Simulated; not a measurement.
# BFH2OSi: one molecule under many settings

How do the results and run time of BFH2OSi respond when the settings are drawn wide?

Program: an electronic-structure code, Gaussian basis. Level of theory: the settings change from run to run. These are calculated values, not measurements.

### Step 1. The relaxed structure

The structure was relaxed beforehand with PBE0-D4 in a triple-zeta def2 set.

SMILES `FB1O[SiH2]1`, 6 atoms, charge 0, spin multiplicity 1.

Atoms are counted from 1 here; the program's logs count them from 0.

Bond lengths: F1–B2 1.307 Å, B2–O3 1.344 Å, B2–Si4 1.887 Å, O3–Si4 1.751 Å, Si4–H5 1.481 Å, Si4–H6 1.481 Å. Angles: F1–B2–O3 130.7°, F1–B2–Si4 166.3°, O3–B2–Si4 63.0°, B2–O3–Si4 73.9°, B2–Si4–O3 43.2°, B2–Si4–H5 124.7°, B2–Si4–H6 124.7°, O3–Si4–H5 112.8°, O3–Si4–H6 112.8°, H5–Si4–H6 110.3°.

### Step 2. CCSD(T)/def2-SVPD

Options: atoms shaken by 0.15 Å, a grid of angular degree 11, correlated electrons set to all, high accuracy.

File in.yaml:

```yaml
crystal:
  periodic: [false, false, false]
  atoms:
    - {symbol: F, position_ang: [0.429662, -2.222893, 0.870339]}
    - {symbol: B, position_ang: [0.457451, -1.129187, 0.262819]}
    - {symbol: O, position_ang: [1.126356, -0.081783, 0.490682]}
    - {symbol: Si, position_ang: [-0.587240, 0.681950, -0.446650]}
    - {symbol: H, position_ang: [-0.182020, 0.960829, -1.875526]}
    - {symbol: H, position_ang: [-1.044693, 1.708910, 0.034786]}
basis:
  gaussian: {orbitals: def2-SVPD, final_grid: {core_spheres: 5, valence_spheres: 4, degree: 11}}
hamiltonian: {xc: {name: HF}}
correlation: {method: ccsd_t, electrons: all}
accuracy: high
```

Launch:

```
dft run in.yaml --threads 2 --pin off --events-out ev --progress --plain --max-ram 4352MiB
```

Standard output, shortened:

```text
Functional definition: HF
  name "HF"
  cite "Fock, Z. Phys. 61, 126 (1930) doi:10.1007/BF01340294"
  parent pbe
[...]
2039 factors; integrals over basis functions are off by at most 3.5e-9 eV
[...]
mean field -13301.75929658 eV, -488.8306378930 hartree, gradient 9.7e-9 eV, S^2 0.000000; 0 other end points of the search recorded, 0 dependent functions left out; unrestricted orbitals would lower it
reference -13301.75929658 eV, -488.8306378930 hartree; 19, 19 occupied and 87, 87 virtual orbitals, 2039 factors
second order -15.97999270 eV of doubles, -0.00000000 eV of singles
cycle   1  -15.95736416 eV  change    2.3e-2 eV  update   1.3e-1
[...]
cycle  24  -16.57517031 eV  change   8.2e-10 eV  update   2.3e-9
perturbative correction -0.56504664 eV, -0.0207650809 hartree
Total energy: -13318.89951353 eV, -489.4605292477 hartree
```

It took 93 s on 2 threads of Arm Neoverse N1, shared host; peak memory 1 GiB.

T1 0.015.

### Step 3. wPBEh/aug-pcseg-2

File in.yaml:

```yaml
crystal:
  periodic: [false, false, false]
  atoms:
    - {symbol: F, position_ang: [0.367964, -2.252102, 0.866184]}
    - {symbol: B, position_ang: [0.222066, -1.033397, 0.415906]}
    - {symbol: O, position_ang: [1.038862, 0.031637, 0.490160]}
    - {symbol: Si, position_ang: [-0.382387, 0.567737, -0.379872]}
    - {symbol: H, position_ang: [-0.082428, 0.985358, -1.769265]}
    - {symbol: H, position_ang: [-1.122078, 1.636668, 0.330788]}
basis:
  gaussian: {orbitals: aug-pcseg-2}
hamiltonian: {xc: {name: wPBEh}}
```

Launched as before.

Standard output, shortened:

```text
Functional definition: wPBEh
  name "wPBEh"
  cite "Heyd, Scuseria & Ernzerhof, J. Chem. Phys. 118, 8207 (2003) doi:10.1063/1.1564060"
  cite "Krukau, Vydrov, Izmaylov & Scuseria, J. Chem. Phys. 125, 224106 (2006) doi:10.1063/1.2404663"
  cite "Heyd & Scuseria, J. Chem. Phys. 120, 7274 (2004) doi:10.1063/1.1668634"
  cite "Ernzerhof & Perdew, J. Chem. Phys. 109, 3313 (1998) doi:10.1063/1.476928"
  cite "Perdew, Burke & Ernzerhof, Phys. Rev. Lett. 77, 3865 (1996) doi:10.1103/PhysRevLett.77.3865"
  parent pbe
[...]
1052 factors; their error is unknown
121 factors; integrals over basis functions are off by at most 3.6e-6 eV
[...]
mean field -13346.93094915 eV, -490.4906655065 hartree, gradient 1.5e-5 eV, S^2 0.000000; 0 other end points of the search recorded, 0 dependent functions left out
reference -13346.93100951 eV, -490.4906677249 hartree; 19, 19 occupied and 215, 215 virtual orbitals, 1052 factors
Total energy: -13346.93100951 eV, -490.4906677249 hartree
```

Wall time 7 s (2 threads of Arm Neoverse N1, shared host); peak memory 0.42 GiB.

### Step 4. RPA/def2-TZVPP

Options: charge +1, multiplicity 2, density fitting with cc-pVTZ-jkfit, high accuracy.

Edit in.yaml of step 3 so:

```diff
@@ -10,3 +10,7 @@
 basis:
-  gaussian: {orbitals: aug-pcseg-2}
-hamiltonian: {xc: {name: wPBEh}}
+  gaussian: {orbitals: def2-TZVPP, fitting: {mean_field: cc-pVTZ-jkfit}}
+total_charge: 1
+magnetization: {spin_polarized: true, initial_magnetization: 1}
+hamiltonian: {xc: {name: HF}}
+correlation: {method: rpa}
+accuracy: high
```

Same command.

Standard output:

```text
Functional definition: HF
  name "HF"
  cite "Fock, Z. Phys. 61, 126 (1930) doi:10.1007/BF01340294"
  parent pbe
  exchange = exact_x
  correlation = 0
418 factors; integrals over basis functions are off by at most 9.9e-1 eV
mean field evaluation 1: about -13296.0808 eV, gradient 4.7e1 eV
mean field evaluation 2: about -13299.6319 eV, gradient 3.8e1 eV
mean field evaluation 4: about -13304.2332 eV, gradient 2.2e0 eV
mean field evaluation 8: about -13304.2825 eV, gradient 1.4e-2 eV
mean field evaluation 16: about -13304.2821 eV, gradient 1.5e-1 eV
mean field -13304.28249878 eV, -488.9233638637 hartree, gradient 1.6e-8 eV, S^2 0.764857; 2 other end points of the search recorded, 0 dependent functions left out
8 core orbitals not correlated: weight in the atoms' cores, before any rotation towards them, 1.000 or more for the frozen orbitals, at most 0.000 for the correlated occupied ones
reference -13304.28249878 eV, -488.9233638637 hartree; 11, 10 occupied and 144, 145 virtual orbitals, 418 factors
Total energy: -13325.33693140 eV, -489.6970999912 hartree
```

It took 5.5 s on 2 threads of Arm Neoverse N1, shared host.

⟨S²⟩ 0.765.

### Step 5. revPBE0/aug-cc-pVTZ

Set apart from the defaults: multiplicity 3, restricted open-shell orbitals, atoms shaken by 0.15 Å, high accuracy.

File in.yaml:

```yaml
crystal:
  periodic: [false, false, false]
  atoms:
    - {symbol: F, position_ang: [0.384321, -2.212639, 1.007512]}
    - {symbol: B, position_ang: [0.188863, -1.010924, 0.376913]}
    - {symbol: O, position_ang: [1.016633, -0.040264, 0.752183]}
    - {symbol: Si, position_ang: [-0.468280, 0.744955, -0.029941]}
    - {symbol: H, position_ang: [-0.071486, 0.770263, -2.060452]}
    - {symbol: H, position_ang: [-1.129657, 1.563234, 0.143860]}
basis:
  gaussian: {orbitals: aug-cc-pVTZ}
magnetization: {spin_polarized: false, initial_magnetization: 2}
hamiltonian: {xc: {name: revPBE0}}
accuracy: high
output: {forces: true}
```

The command is unchanged.

Standard output, shortened:

```text
Functional definition: revPBE0
  name "revPBE0"
  cite "Zhang & Yang, Phys. Rev. Lett. 80, 890 (1998) doi:10.1103/PhysRevLett.80.890"
  cite "Adamo & Barone, J. Chem. Phys. 110, 6158 (1999) doi:10.1063/1.478522"
  cite "Perdew, Burke & Ernzerhof, Phys. Rev. Lett. 77, 3865 (1996) doi:10.1103/PhysRevLett.77.3865"
[...]
3556 factors; integrals over basis functions are off by at most 3.0e-9 eV
[...]
mean field -13341.64327974 eV, -490.2963472397 hartree, gradient 5.8e-8 eV, S^2 2.000000; 6 other end points of the search recorded, 0 dependent functions left out
[...]
reference -13341.64328664 eV, -490.2963474935 hartree; 20, 18 occupied and 214, 216 virtual orbitals, 3556 factors
Total energy: -13341.64328664 eV, -490.2963474935 hartree
Atom 0 at     0.384321    -2.212639     1.007512 Å, force    -1.399865     0.870945    -1.153872 eV/Å
Atom 1 at     0.188863    -1.010924     0.376913 Å, force     2.768999    -5.057193     1.546669 eV/Å
Atom 2 at     1.016633    -0.040264     0.752183 Å, force    -1.775331     2.650921     0.017985 eV/Å
Atom 3 at    -0.468280     0.744955    -0.029941 Å, force    13.521761   -14.055961    -7.256024 eV/Å
Atom 4 at    -0.071486     0.770263    -2.060452 Å, force    -0.975552    -0.312156     2.480381 eV/Å
Atom 5 at    -1.129657     1.563234     0.143860 Å, force   -12.140012    15.903444     4.364861 eV/Å
Dipole moment:    -0.278182     0.294621     0.000008 e Å
```

Wall time 2 min (2 threads of Arm Neoverse N1, shared host); peak memory 1.7 GiB.

Largest force 20.810 eV/Å, dipole 1.95 D.

### Step 6. wB97/ANO-RCC-VTZP

This run has density fitting with cc-pVTZ-jkfit, relativity set to scalar.

File in.yaml:

```yaml
crystal:
  periodic: [false, false, false]
  atoms:
    - {symbol: F, position_ang: [0.367964, -2.252102, 0.866184]}
    - {symbol: B, position_ang: [0.222066, -1.033397, 0.415906]}
    - {symbol: O, position_ang: [1.038862, 0.031637, 0.490160]}
    - {symbol: Si, position_ang: [-0.382387, 0.567737, -0.379872]}
    - {symbol: H, position_ang: [-0.082428, 0.985358, -1.769265]}
    - {symbol: H, position_ang: [-1.122078, 1.636668, 0.330788]}
basis:
  gaussian: {orbitals: ANO-RCC-VTZP, fitting: {mean_field: cc-pVTZ-jkfit}}
hamiltonian: {xc: {name: wB97}, pseudopotentials: {relativity: scalar}}
output: {forces: true}
```

The command is unchanged.

Standard output, shortened:

```text
Functional definition: wB97
  name "wB97"
  cite "Chai & Head-Gordon, J. Chem. Phys. 128, 084106 (2008) doi:10.1063/1.2834918"
  cite "Becke, J. Chem. Phys. 107, 8554 (1997) doi:10.1063/1.475007"
[...]
  # The coefficients of nought are those of the uniform gas.
[...]
      + integral(e_c_pw_opposite_spin*poly(b97_u_opposite, 1, cos1, cos2, cos3, cos4))
418 factors; integrals over basis functions are off by at most 4.4e-1 eV
418 factors; integrals over basis functions are off by at most 6.9e-3 eV
[...]
mean field -13374.68402027 eV, -491.5105720585 hartree, gradient 1.2e-5 eV, S^2 0.000000; 0 other end points of the search recorded, 0 dependent functions left out
[...]
reference -13374.68400558 eV, -491.5105715188 hartree; 19, 19 occupied and 133, 133 virtual orbitals, 418 factors
Total energy: -13374.68400558 eV, -491.5105715188 hartree
Relativity: scalar
Atom 0 at     0.367964    -2.252102     0.866184 Å, force     0.031190    -0.483490     0.165180 eV/Å
Atom 1 at     0.222066    -1.033397     0.415906 Å, force    -0.303857     0.313713    -0.247095 eV/Å
Atom 2 at     1.038862     0.031637     0.490160 Å, force     0.362705     0.238371     0.105249 eV/Å
Atom 3 at    -0.382387     0.567737    -0.379872 Å, force    -0.067641     0.030000    -0.042808 eV/Å
Atom 4 at    -0.082428     0.985358    -1.769265 Å, force    -0.043998    -0.028582     0.076315 eV/Å
Atom 5 at    -1.122078     1.636668     0.330788 Å, force     0.021602    -0.070012    -0.056842 eV/Å
Dipole moment:    -0.291533     0.245655    -0.220577 e Å
```

Wall time 13 s (2 threads of Arm Neoverse N1, shared host); peak memory 0.31 GiB.

Largest force 0.512 eV/Å, dipole 2.12 D.

### Step 7. B97/ANO-RCC-VTZP

Options: density fitting with def2-universal-jkfit.

Edit in.yaml of step 6 so:

```diff
@@ -10,4 +10,3 @@
 basis:
-  gaussian: {orbitals: ANO-RCC-VTZP, fitting: {mean_field: cc-pVTZ-jkfit}}
-hamiltonian: {xc: {name: wB97}, pseudopotentials: {relativity: scalar}}
-output: {forces: true}
+  gaussian: {orbitals: ANO-RCC-VTZP, fitting: {mean_field: def2-universal-jkfit}}
+hamiltonian: {xc: {name: B97}}
```

Same command.

Standard output, shortened:

```text
Functional definition: B97
  name "B97"
  cite "Becke, J. Chem. Phys. 107, 8554 (1997) doi:10.1063/1.475007"
[...]
      + integral(e_c_pw_opposite_spin*poly(b97_u_opposite, cos0, cos1, cos2))
393 factors; integrals over basis functions are off by at most 9.1e-1 eV
[...]
mean field -13372.93766377 eV, -491.4463946409 hartree, gradient 3.5e-5 eV, S^2 0.000000; 0 other end points of the search recorded, 0 dependent functions left out
reference -13372.93769902 eV, -491.4463959361 hartree; 19, 19 occupied and 133, 133 virtual orbitals, 393 factors
Total energy: -13372.93769902 eV, -491.4463959361 hartree
Relativity: scalar
```

Run time: 9.5 s. Hardware: 2 threads of Arm Neoverse N1, shared host.

### Step 8. wB97X/6-31++G**

Set apart from the defaults: charge +1, multiplicity 2.

Edit in.yaml of step 7 so:

```diff
@@ -10,3 +10,5 @@
 basis:
-  gaussian: {orbitals: ANO-RCC-VTZP, fitting: {mean_field: def2-universal-jkfit}}
-hamiltonian: {xc: {name: B97}}
+  gaussian: {orbitals: "6-31++G**"}
+total_charge: 1
+magnetization: {spin_polarized: true, initial_magnetization: 1}
+hamiltonian: {xc: {name: wB97X}}
```

Same command.

Standard output, shortened:

```text
Functional definition: wB97X
  name "wB97X"
  cite "Chai & Head-Gordon, J. Chem. Phys. 128, 084106 (2008) doi:10.1063/1.2834918"
  cite "Becke, J. Chem. Phys. 107, 8554 (1997) doi:10.1063/1.475007"
[...]
  # The coefficients of nought are those of the uniform gas.
[...]
      + exact_x_lr(omega)
[...]
      + integral(e_c_pw_opposite_spin*poly(b97_u_opposite, 1, cos1, cos2, cos3, cos4))
834 factors; their error is unknown
228 factors; integrals over basis functions are off by at most 1.8e-5 eV
[...]
mean field -13340.52261185 eV, -490.2551634546 hartree, gradient 7.7e-5 eV, S^2 0.753025; 0 other end points of the search recorded, 0 dependent functions left out
reference -13340.52255989 eV, -490.2551615449 hartree; 19, 18 occupied and 73, 74 virtual orbitals, 834 factors
Total energy: -13340.52255989 eV, -490.2551615449 hartree
```

It took 10 s on 2 threads of Arm Neoverse N1, shared host; peak memory 0.31 GiB.

⟨S²⟩ 0.753.

### Step 9. RPBE/aug-cc-pVTZ

Edit in.yaml of step 8 so:

```diff
@@ -10,5 +10,3 @@
 basis:
-  gaussian: {orbitals: "6-31++G**"}
-total_charge: 1
-magnetization: {spin_polarized: true, initial_magnetization: 1}
-hamiltonian: {xc: {name: wB97X}}
+  gaussian: {orbitals: aug-cc-pVTZ}
+hamiltonian: {xc: {name: RPBE}}
```

Same command.

Standard output:

```text
Functional definition: RPBE
  name "RPBE"
  cite "Hammer, Hansen & Nørskov, Phys. Rev. B 59, 7413 (1999) doi:10.1103/PhysRevB.59.7413"
  cite "Perdew, Burke & Ernzerhof, Phys. Rev. Lett. 77, 3865 (1996) doi:10.1103/PhysRevLett.77.3865"
  parameter kappa = 0.804
  parameter beta = 0.06672455060314922
  exchange = rpbe_x(kappa = kappa, mu = beta*pi^2/3)
  correlation = pbe_c(beta = beta)
1122 factors; their error is unknown
mean field evaluation 1: about -13346.0026 eV, gradient 6.6e1 eV
mean field evaluation 2: about -13281.2802 eV, gradient 1.7e2 eV
mean field evaluation 4: about -13352.9903 eV, gradient 2.1e1 eV
mean field evaluation 8: about -13353.6157 eV, gradient 7.0e-2 eV
mean field evaluation 16: about -13353.5939 eV, gradient 2.1e-5 eV
mean field -13353.59388387 eV, -490.7355238410 hartree, gradient 2.1e-5 eV, S^2 0.000000; 0 other end points of the search recorded, 0 dependent functions left out
reference -13353.59394041 eV, -490.7355259190 hartree; 19, 19 occupied and 215, 215 virtual orbitals, 1122 factors
Total energy: -13353.59394041 eV, -490.7355259190 hartree
```

Run time: 4.9 s. Hardware: 2 threads of Arm Neoverse N1, shared host; peak memory 0.27 GiB.

### Step 10. B2GP-PLYP/ANO-RCC-VTZP

Set apart from the defaults: unrestricted orbitals, the search for lower states set to full.

Edit in.yaml of step 9 so:

```diff
@@ -10,3 +10,6 @@
 basis:
-  gaussian: {orbitals: aug-cc-pVTZ}
-hamiltonian: {xc: {name: RPBE}}
+  gaussian: {orbitals: ANO-RCC-VTZP}
+magnetization: {spin_polarized: true, initial_magnetization: 0}
+hamiltonian: {xc: {name: B2GP-PLYP}}
+scf: {lower_state_search: full}
+output: {forces: true}
```

Same command.

Standard output, shortened:

```text
Functional definition: B2GP-PLYP
  name "B2GP-PLYP"
  cite "Karton, Tarnopolsky, Lamère, Schatz & Martin, J. Phys. Chem. A 112, 12868 (2008) doi:10.1021/jp801805p"
  cite "Becke, Phys. Rev. A 38, 3098 (1988) doi:10.1103/PhysRevA.38.3098"
  cite "Lee, Yang & Parr, Phys. Rev. B 37, 785 (1988) doi:10.1103/PhysRevB.37.785"
[...]
918 factors; integrals over basis functions are off by at most 9.8e-4 eV
[...]
mean field -13359.27927879 eV, -490.9444582508 hartree, gradient 8.6e-6 eV, S^2 0.000000; 0 other end points of the search recorded, 0 dependent functions left out
8 core orbitals not correlated: weight in the atoms' cores, before any rotation towards them, 1.000 or more for the frozen orbitals, at most 0.000 for the correlated occupied ones
reference -13359.27940472 eV, -490.9444628788 hartree; 11, 11 occupied and 133, 133 virtual orbitals, 918 factors
second order -21.69022701 eV of doubles, -0.00000000 eV of singles
[...]
Total energy: -13367.08788645 eV, -491.2314192893 hartree
Relativity: scalar
Atom 0 at     0.367964    -2.252102     0.866184 Å, force    -0.008915    -0.010986    -0.001238 eV/Å
Atom 1 at     0.222066    -1.033397     0.415906 Å, force    -0.047379    -0.096753     0.007221 eV/Å
Atom 2 at     1.038862     0.031637     0.490160 Å, force     0.204550     0.032337     0.090819 eV/Å
Atom 3 at    -0.382387     0.567737    -0.379872 Å, force    -0.189982     0.270749    -0.178023 eV/Å
Atom 4 at    -0.082428     0.985358    -1.769265 Å, force    -0.054901    -0.050045     0.193977 eV/Å
Atom 5 at    -1.122078     1.636668     0.330788 Å, force     0.096627    -0.145302    -0.112755 eV/Å
Dipole moment:    -0.284324     0.240873    -0.215524 e Å
```

Run time: 44 s. Hardware: 2 threads of Arm Neoverse N1, shared host; peak memory 0.85 GiB.

Largest force 0.376 eV/Å, dipole 2.07 D, ⟨S²⟩ 0.000.

### Step 11. The runs in one table

| level | charge | multiplicity | geometry | functions | energy (eV) | time |
| --- | --- | --- | --- | --- | --- | --- |
| CCSD(T)/def2-SVPD | 0 | 1 | shaken | 106 | -13318.900 | 93 s |
| wPBEh/aug-pcseg-2 | 0 | 1 | relaxed | 234 | -13346.931 | 7 s |
| RPA/def2-TZVPP | 1 | 2 | relaxed | 163 | -13325.337 | 5.5 s |
| revPBE0/aug-cc-pVTZ | 0 | 3 | shaken | 234 | -13341.643 | 2 min |
| wB97/ANO-RCC-VTZP | 0 | 1 | relaxed | 152 | -13374.684 | 13 s |
| B97/ANO-RCC-VTZP | 0 | 1 | relaxed | 152 | -13372.938 | 9.5 s |
| wB97X/6-31++G** | 1 | 2 | relaxed | 92 | -13340.523 | 10 s |
| RPBE/aug-cc-pVTZ | 0 | 1 | relaxed | 234 | -13353.594 | 4.9 s |
| B2GP-PLYP/ANO-RCC-VTZP | 0 | 1 | relaxed | 152 | -13367.088 | 44 s |

### Step 12. Summary of results

| quantity | value |
| --- | --- |
| runs | 9 |
| quickest | RPBE/aug-cc-pVTZ, 4.9 s |
| slowest | revPBE0/aug-cc-pVTZ, 2 min |
| spread of total energies, same state and geometry | 27.8 eV |
| dipole, same state and geometry | 2.07 to 2.12 D |

What this shows: Run time spans a factor of 24, from RPBE/aug-cc-pVTZ to revPBE0/aug-cc-pVTZ. The jobs differ in tasks and options as well as level. Total energies at one charge and spin differ by 28 eV between levels, so only differences within one level mean anything. Some of these runs are scalar-relativistic and others not, which shifts the totals of all-electron atoms past neon by eV; core potentials, where a basis has them, take the core out of the total altogether. At the PBE0-D4/def2-TZVP geometry and in the same state, runs without warnings or point charges leave forces up to 0.51 eV/Å (wB97/ANO-RCC-VTZP).
